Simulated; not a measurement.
**AlInSb2: a frozen normal mode**

This session takes AlInSb2 and sets out to freeze in mode 10 at growing amplitude.

Program: an electronic-structure code. Level of theory: DFT PBEsol, scalar-relativistic, plane waves, PAW. These are calculated values, not measurements.

## Step 1: The system as given

Symmetry: P-4m2, No. 115, tetragonal system. The conventional cell has a = 4.506 Å, b = 4.506 Å, c = 6.349 Å, α = 90.00°, β = 90.00°, γ = 90.00°. Al (site symmetry -4m2) is surrounded by 4 Sb at 2.70 Å. In (site symmetry -4m2) is surrounded by 4 Sb at 2.82 Å. Sb (site symmetry 2mm) has 2 Al at 2.70 Å and 2 In at 2.82 Å in its first shell of neighbours.

Coordinates:

```cif
data_structure
_symmetry_space_group_name_H-M 'P 1'
_symmetry_Int_Tables_number 1
_cell_length_a 4.5062
_cell_length_b 4.5062
_cell_length_c 6.3488
_cell_angle_alpha 90.000
_cell_angle_beta 90.000
_cell_angle_gamma 90.000
_cell_volume 128.92
loop_
_atom_site_label
_atom_site_type_symbol
_atom_site_fract_x
_atom_site_fract_y
_atom_site_fract_z
_atom_site_occupancy
Al1 Al 0.00000 0.00000 0.00000 1
In1 In 0.50000 0.50000 0.50000 1
Sb1 Sb 0.00000 0.50000 0.23337 1
Sb2 Sb 0.50000 0.00000 0.76663 1
```

It goes back to an entry of the Materials Project, which need not be the stable form.

No relaxation comes first: the listed cell is the starting point.

## Step 2: The reference cell

Reference values: F = -18866.4860 eV; pressure -0.73 GPa; largest force 0.012 eV/Å; gap on the mesh 0.39 eV. It was computed beforehand with the settings of the runs below.

## Step 3: The scan: a frozen normal mode

Mode 10 of the phonon run on this cell, counted from the lowest, is frozen in: each atom moves by x times its row below, so x is the largest displacement.

```
atom     ux      uy     uz
 Al1  0.000   1.000  0.000
 In2  0.000   0.029  0.000
 Sb3  0.000  -0.221  0.000
 Sb4  0.000  -0.028  0.000
```

## Step 4: At x = -0.120 Å

File input.yaml:

```yaml
crystal:
  lattice:
    - [4.50616554, 0.0, 0.0]
    - [0.0, 4.50616554, 0.0]
    - [0.0, 0.0, 6.34882299]
  atoms:
    - { symbol: Al, position: [0.0, -0.0266301801, 0.0] }
    - { symbol: In, position: [0.5, 0.4992203655, 0.5] }
    - { symbol: Sb, position: [0.0, 0.5058862405, 0.23336537] }
    - { symbol: Sb, position: [0.5, 0.0007500875, 0.76663463] }
basis:
  ecutwfc: 420
kpoints:
  mp_grid: { grid: [8, 8, 6] }
hamiltonian:
  xc: pbesol
scf:
  occupations: { method: gaussian, width: 0.03 }
output:
  forces: true
  stress: true
  eigenvalues: true
```

On the command line:

```console
$ dft run input.yaml --threads 2 --pin off --max-ram 5120MiB --backend cpu --events-out ev --progress --plain --runs-dir out
```

What it wrote (excerpt; [...] marks lines left out):

```text
Warning: RAYON_NUM_THREADS=2 ignored (pool sized by the plan → 2); use --threads N
[...]
Pseudopotentials: kind: paw
Pseudopotential: Al, paw, valence charge 3, recommended cutoff 420 eV (normal), Al.paw
Pseudopotential: In, paw, valence charge 13, recommended cutoff 420 eV (normal), In.paw
Pseudopotential: Sb, paw, valence charge 15, recommended cutoff 420 eV (normal), Sb.paw
Functional definition: PBEsol
[...]
Crystal: 4 atoms, lattice volume = 128.916 Å³
Basis set: ecut = 420 eV, 2501 PW (Γ), exchange–correlation on 64×64×90 points (8 copies of the dense FFT grid, shifted against one another)
Bands: 28, of which v1, the nominal top of the filled ones, is band 23 counted from 1 (22 counted from 0)
Symmetry: 2 space group operations
Space group: Pm (ITA 6), of the structure as read, at distance tolerance 5.1e-5 Å
k-points: 130 of 384 (time reversal used)
[...]
SCF iter   1: F=—  HF=-18866.422086 eV  |F-HF|=—  |Δ(HF+E_count)|=         —  Δρ=3.09e-3  dr2=2.02e-2  ethr=1.77e-3  ⟨swp⟩=7.8  Hψ=17674  notcnv=0
[...]
SCF iter   7: F=-18866.413369 eV  HF=-18866.413369 eV  |F-HF|=6.77e-8  |Δ(HF+E_count)|=   4.61e-7  Δρ=4.42e-6  dr2=3.01e-8  ethr=2.17e-10  ⟨swp⟩=4.9  Hψ=17618  notcnv=0
[...]
SCF converged after 7 iterations
Free energy (F): -18866.413369 eV
[...]
E sigma→0 (E₀):  -18866.413369 eV
Fermi energy:    6.691335 eV
[...]
--- Forces (eV/Å), atoms counted from 1 ---
  atom   1  Al     0.00000000     0.99334438    -0.17994561
  atom   2  In     0.00000000     0.12098058    -0.00489669
  atom   3  Sb     0.00000000    -0.98878395     0.17093253
  atom   4  Sb     0.00000000    -0.12554000     0.01390914
[...]
--- Stress (GPa, compression-positive) ---
       -0.834736       0.000000       0.000000
        0.000000      -0.343989      -1.252805
        0.000000      -1.252806      -0.391851
  P = ⅓ Tr σ = -0.5235 GPa (-5.235 kbar)
--- Band table (eV; the first three rows and the last of 130) ---
  k-point 0: bands = ["-21.8847", "-21.8827", "-21.8796", "-21.8784", "-21.8669", "-21.8564", "-21.8552", "-21.8540", "-21.8519", "-21.8484", "-7.9709", "-7.9076", "-7.9072", "-7.8560", "-7.8466", "-4.1738", "-2.2738", "0.8005", "4.2036", "4.2208", "6.1874", "6.4578", "6.5333", "6.8494", [...]
[...]
```

It took 22 s on 2 threads of Arm Neoverse V2, shared host; peak memory 0.62 GiB.

## Step 5: At x = 0.090 Å

File input.yaml:

```yaml
crystal:
  lattice:
    - [4.50616554, 0.0, 0.0]
    - [0.0, 4.50616554, 0.0]
    - [0.0, 0.0, 6.34882299]
  atoms:
    - { symbol: Al, position: [0.0, 0.0199726351, 0.0] }
    - { symbol: In, position: [0.5, 0.5005847259, 0.5] }
    - { symbol: Sb, position: [0.0, 0.4955853196, 0.23336537] }
    - { symbol: Sb, position: [0.5, -0.0005625656, 0.76663463] }
basis:
  ecutwfc: 420
kpoints:
  mp_grid: { grid: [8, 8, 6] }
hamiltonian:
  xc: pbesol
scf:
  occupations: { method: gaussian, width: 0.03 }
output:
  forces: true
  stress: true
  eigenvalues: true
```

On the command line:

```console
$ dft run input.yaml --threads 2 --pin off --max-ram 5120MiB --backend cpu --events-out ev --progress --plain --runs-dir out
```

What it wrote (excerpt; [...] marks lines left out):

```text
[...]
SCF converged after 7 iterations
Free energy (F): -18866.445276 eV
[...]
E sigma→0 (E₀):  -18866.445276 eV
Fermi energy:    6.679055 eV
[...]
--- Forces (eV/Å), atoms counted from 1 ---
  atom   1  Al     0.00000000    -0.74062022    -0.10081721
  atom   2  In     0.00000000    -0.09111920    -0.00276186
  atom   3  Sb     0.00000000     0.73787222     0.10109906
  atom   4  Sb     0.00000000     0.09386659     0.00247939
[...]
--- Stress (GPa, compression-positive) ---
       -0.805753       0.000000       0.000000
        0.000000      -0.529336       0.929999
        0.000000       0.929999      -0.503672
  P = ⅓ Tr σ = -0.6129 GPa (-6.129 kbar)
--- Band table (eV; the first three rows and the last of 130) ---
  k-point 0: bands = ["-21.8815", "-21.8801", "-21.8789", "-21.8764", "-21.8646", "-21.8566", "-21.8547", "-21.8538", "-21.8519", "-21.8496", "-7.9673", "-7.9040", "-7.9038", "-7.8525", "-7.8432", "-4.1698", "-2.2691", "0.8065", "4.2049", "4.2146", "6.2244", "6.4577", "6.5084", "6.8497", [...]
[...]
```

Run time: 22 s. Hardware: 2 threads of Arm Neoverse V2, shared host; peak memory 0.61 GiB.

## Step 6: At x = -0.060 Å

File input.yaml:

```yaml
crystal:
  lattice:
    - [4.50616554, 0.0, 0.0]
    - [0.0, 4.50616554, 0.0]
    - [0.0, 0.0, 6.34882299]
  atoms:
    - { symbol: Al, position: [0.0, -0.0133150901, 0.0] }
    - { symbol: In, position: [0.5, 0.4996101828, 0.5] }
    - { symbol: Sb, position: [0.0, 0.5029431203, 0.23336537] }
    - { symbol: Sb, position: [0.5, 0.0003750438, 0.76663463] }
basis:
  ecutwfc: 420
kpoints:
  mp_grid: { grid: [8, 8, 6] }
hamiltonian:
  xc: pbesol
scf:
  occupations: { method: gaussian, width: 0.03 }
output:
  forces: true
  stress: true
  eigenvalues: true
```

On the command line:

```console
$ dft run input.yaml --threads 2 --pin off --max-ram 5120MiB --backend cpu --events-out ev --progress --plain --runs-dir out
```

What it wrote (excerpt; [...] marks lines left out):

```text
Warning: RAYON_NUM_THREADS=2 ignored (pool sized by the plan → 2); use --threads N
[...]
[... 5 set-up lines as earlier in the session ...]
[...]
Crystal: 4 atoms, lattice volume = 128.916 Å³
Basis set: ecut = 420 eV, 2501 PW (Γ), exchange–correlation on 64×64×90 points (8 copies of the dense FFT grid, shifted against one another)
Bands: 28, of which v1, the nominal top of the filled ones, is band 23 counted from 1 (22 counted from 0)
[... 2 set-up lines as earlier in the session ...]
k-points: 130 of 384 (time reversal used)
[...]
SCF iter   1: F=—  HF=-18866.476674 eV  |F-HF|=—  |Δ(HF+E_count)|=         —  Δρ=3.25e-3  dr2=2.12e-2  ethr=1.77e-3  ⟨swp⟩=7.8  Hψ=17678  notcnv=0
[...]
SCF iter   7: F=-18866.467955 eV  HF=-18866.467955 eV  |F-HF|=3.88e-9  |Δ(HF+E_count)|=   4.04e-7  Δρ=4.61e-6  dr2=2.66e-8  ethr=2.17e-10  ⟨swp⟩=4.3  Hψ=16562  notcnv=0
[...]
SCF converged after 7 iterations
Free energy (F): -18866.467955 eV
[...]
E sigma→0 (E₀):  -18866.467955 eV
Fermi energy:    6.667145 eV
[...]
--- Forces (eV/Å), atoms counted from 1 ---
  atom   1  Al     0.00000000     0.49165290    -0.04467964
  atom   2  In     0.00000000     0.06093488    -0.00123004
  atom   3  Sb     0.00000000    -0.49014380     0.05163891
  atom   4  Sb     0.00000000    -0.06244192    -0.00572839
[...]
--- Stress (GPa, compression-positive) ---
       -0.784919       0.000000       0.000000
        0.000000      -0.661952      -0.615430
        0.000000      -0.615430      -0.582727
  P = ⅓ Tr σ = -0.6765 GPa (-6.765 kbar)
--- Band table (eV; the first three rows and the last of 130) ---
[... band rows left out ...]
[...]
```

Wall time 20 s (2 threads of Arm Neoverse V2, shared host); peak memory 0.61 GiB.

## Step 7: x = 0.030 Å

File input.yaml:

```yaml
crystal:
  lattice:
    - [4.50616554, 0.0, 0.0]
    - [0.0, 4.50616554, 0.0]
    - [0.0, 0.0, 6.34882299]
  atoms:
    - { symbol: Al, position: [0.0, 0.006657545, 0.0] }
    - { symbol: In, position: [0.5, 0.5001949086, 0.5] }
    - { symbol: Sb, position: [0.0, 0.4985284399, 0.23336537] }
    - { symbol: Sb, position: [0.5, -0.0001875219, 0.76663463] }
basis:
  ecutwfc: 420
kpoints:
  mp_grid: { grid: [8, 8, 6] }
hamiltonian:
  xc: pbesol
scf:
  occupations: { method: gaussian, width: 0.03 }
output:
  forces: true
  stress: true
  eigenvalues: true
```

On the command line:

```console
$ dft run input.yaml --threads 2 --pin off --max-ram 5120MiB --backend cpu --events-out ev --progress --plain --runs-dir out
```

What it wrote (excerpt; [...] marks lines left out):

```text
Warning: RAYON_NUM_THREADS=2 ignored (pool sized by the plan → 2); use --threads N
[...]
[... 5 set-up lines as earlier in the session ...]
[...]
Crystal: 4 atoms, lattice volume = 128.916 Å³
Basis set: ecut = 420 eV, 2501 PW (Γ), exchange–correlation on 64×64×90 points (8 copies of the dense FFT grid, shifted against one another)
Bands: 28, of which v1, the nominal top of the filled ones, is band 23 counted from 1 (22 counted from 0)
[... 2 set-up lines as earlier in the session ...]
k-points: 130 of 384 (time reversal used)
[...]
SCF iter   1: F=—  HF=-18866.490260 eV  |F-HF|=—  |Δ(HF+E_count)|=         —  Δρ=3.25e-3  dr2=2.13e-2  ethr=1.77e-3  ⟨swp⟩=7.7  Hψ=17655  notcnv=0
[...]
SCF iter   7: F=-18866.481518 eV  HF=-18866.481518 eV  |F-HF|=1.22e-9  |Δ(HF+E_count)|=   3.57e-7  Δρ=5.23e-6  dr2=3.31e-8  ethr=2.17e-10  ⟨swp⟩=4.3  Hψ=16782  notcnv=0
[...]
SCF converged after 7 iterations
Free energy (F): -18866.481518 eV
[...]
E sigma→0 (E₀):  -18866.481518 eV
Fermi energy:    6.657693 eV
[...]
--- Forces (eV/Å), atoms counted from 1 ---
  atom   1  Al     0.00000000    -0.24519716    -0.01115108
  atom   2  In     0.00000000    -0.03052366    -0.00030790
  atom   3  Sb     0.00000000     0.24454000     0.02214762
  atom   4  Sb     0.00000000     0.03117838    -0.01068852
[...]
--- Stress (GPa, compression-positive) ---
       -0.772408       0.000000       0.000000
        0.000000      -0.741647       0.306347
        0.000000       0.306347      -0.629869
  P = ⅓ Tr σ = -0.7146 GPa (-7.146 kbar)
--- Band table (eV; the first three rows and the last of 130) ---
[... band rows left out ...]
[...]
```

Wall time 21 s (2 threads of Arm Neoverse V2, shared host); peak memory 0.61 GiB.

(Part 1 of 2 ends here.)
